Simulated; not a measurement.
# TiAl2: random packings

This session takes TiAl2 and sets out to throw the atoms together at random, relax, and see how far above the crystal the cells end.

Program: an electronic-structure code. Level of theory: DFT PBE, scalar-relativistic, plane waves, PAW. These are calculated values, not measurements.

### Step 1. Starting point

The structure is tetragonal, space group I4_1/amd (No. 141). The conventional cell has a = 3.949 Å, b = 3.949 Å, c = 24.153 Å, α = 90.00°, β = 90.00°, γ = 90.00°. Ti (site symmetry 2mm) has 10 Al at 2.73 to 2.86 Å and 2 Ti at 3.01 Å as nearest neighbours. Around Al (site symmetry 2mm) lie 6 Al at 2.72 to 2.87 Å and 6 Ti at 2.80 to 2.86 Å. Al (site symmetry 2mm) has 4 Ti at 2.73 Å and 8 Al at 2.79 to 2.87 Å as nearest neighbours.

Coordinates:

```
Ti Al
1.0
    -1.97435    1.97435   12.07652
     1.97435   -1.97435   12.07652
     1.97435    1.97435  -12.07652
Ti Al
4 8
Direct
  0.67200 0.17200 0.50000
  0.92200 0.92200 0.00000
  0.82800 0.32800 0.50000
  0.07800 0.07800 0.00000
  0.41362 0.41362 0.00000
  0.25003 0.25003 0.00000
  0.74997 0.74997 0.00000
  0.33638 0.83638 0.50000
  0.16362 0.66362 0.50000
  0.49997 0.99997 0.50000
  0.00003 0.50003 0.50000
  0.58638 0.58638 0.00000
```

The structure comes from the Materials Project (structure only).

### Step 2. Quick check of gap, pressure and forces

The input, input.yaml:

```yaml
crystal:
  lattice:
    - [-1.9743548365, 1.9743548365, 12.0765160558]
    - [1.9743548365, -1.9743548365, 12.0765160558]
    - [1.9743548365, 1.9743548365, -12.0765160558]
  atoms:
    - { symbol: Ti, position: [0.67200248, 0.17200248, 0.5] }
    - { symbol: Ti, position: [0.92200248, 0.92200248, 0.0] }
    - { symbol: Ti, position: [0.82799752, 0.32799752, 0.5] }
    - { symbol: Ti, position: [0.07799752, 0.07799752, 0.0] }
    - { symbol: Al, position: [0.41361949, 0.41361949, 0.0] }
    - { symbol: Al, position: [0.25003366, 0.25003366, 0.0] }
    - { symbol: Al, position: [0.74996634, 0.74996634, 0.0] }
    - { symbol: Al, position: [0.33638051, 0.83638051, 0.5] }
    - { symbol: Al, position: [0.16361949, 0.66361949, 0.5] }
    - { symbol: Al, position: [0.49996634, 0.99996634, 0.5] }
    - { symbol: Al, position: [3.366e-05, 0.50003366, 0.5] }
    - { symbol: Al, position: [0.58638051, 0.58638051, 0.0] }
basis:
  ecutwfc: 420
kpoints:
  mp_grid: { grid: [6, 6, 6] }
hamiltonian:
  xc: pbe
scf:
  occupations: { method: gaussian, width: 0.1 }
output:
  forces: true
  stress: true
  eigenvalues: true
```

The run is started by

```console
dft run input.yaml --threads 2 --pin off --max-ram 5120MiB --backend cpu --events-out ev --progress --plain --runs-dir out
```

The log of the run (excerpt; [...] marks lines left out):

```text
Warning: RAYON_NUM_THREADS=2 ignored (pool sized by the plan → 2); use --threads N
[...]
Pseudopotentials: kind: paw
Pseudopotential: Ti, paw, valence charge 12, recommended cutoff 420 eV (normal), Ti.paw
Pseudopotential: Al, paw, valence charge 3, recommended cutoff 420 eV (normal), Al.paw
Functional definition: PBE
[...]
Crystal: 12 atoms, lattice volume = 188.301 Å³
Basis set: ecut = 420 eV, 3709 PW (Γ), FFT grids on a1+a3, a2+a3, a3, exchange–correlation on 54×54×180 points (8 copies of the dense FFT grid, shifted against one another)
Bands: 48, of which v1, the nominal top of the filled ones, is band 36 counted from 1 (35 counted from 0)
Symmetry: 16 space group operations
[...]
Entropy (-TS):   -0.032847 eV (-2.737 meV/atom)
Fermi energy:    10.529763 eV
[...]
--- Forces (eV/Å), atoms counted from 1 ---
  atom   1  Ti    -0.00000000     0.00000000    -0.03704789
  atom   2  Ti    -0.00000000     0.00000000    -0.03704789
  atom   3  Ti     0.00000000     0.00000000     0.03704789
  atom   4  Ti     0.00000000    -0.00000000     0.03704789
  atom   5  Al    -0.00000000     0.00000000     0.00095719
  atom   6  Al     0.00000000     0.00000000     0.00056155
  atom   7  Al     0.00000000     0.00000000    -0.00056155
  atom   8  Al     0.00000000     0.00000000    -0.00095719
[...]
--- Stress (GPa, compression-positive) ---
        1.842795       0.000000       0.000000
        0.000000       1.842795       0.000000
        0.000000       0.000000       1.988367
  P = ⅓ Tr σ = 1.8913 GPa (18.913 kbar)
--- Band table (eV; the first three rows and the last of 30) ---
[...]
```

It took 7.7 s on 2 threads of Intel Xeon Platinum 8375C at 2.90GHz (Ice Lake), shared host; peak memory 0.63 GiB.

The probe gives pressure 1.9 GPa, largest force 0.04 eV/Å, gap on this mesh none (metal). By this gap the next run takes a mesh of 12×12×12.

(Part 1 of 4 ends here.)
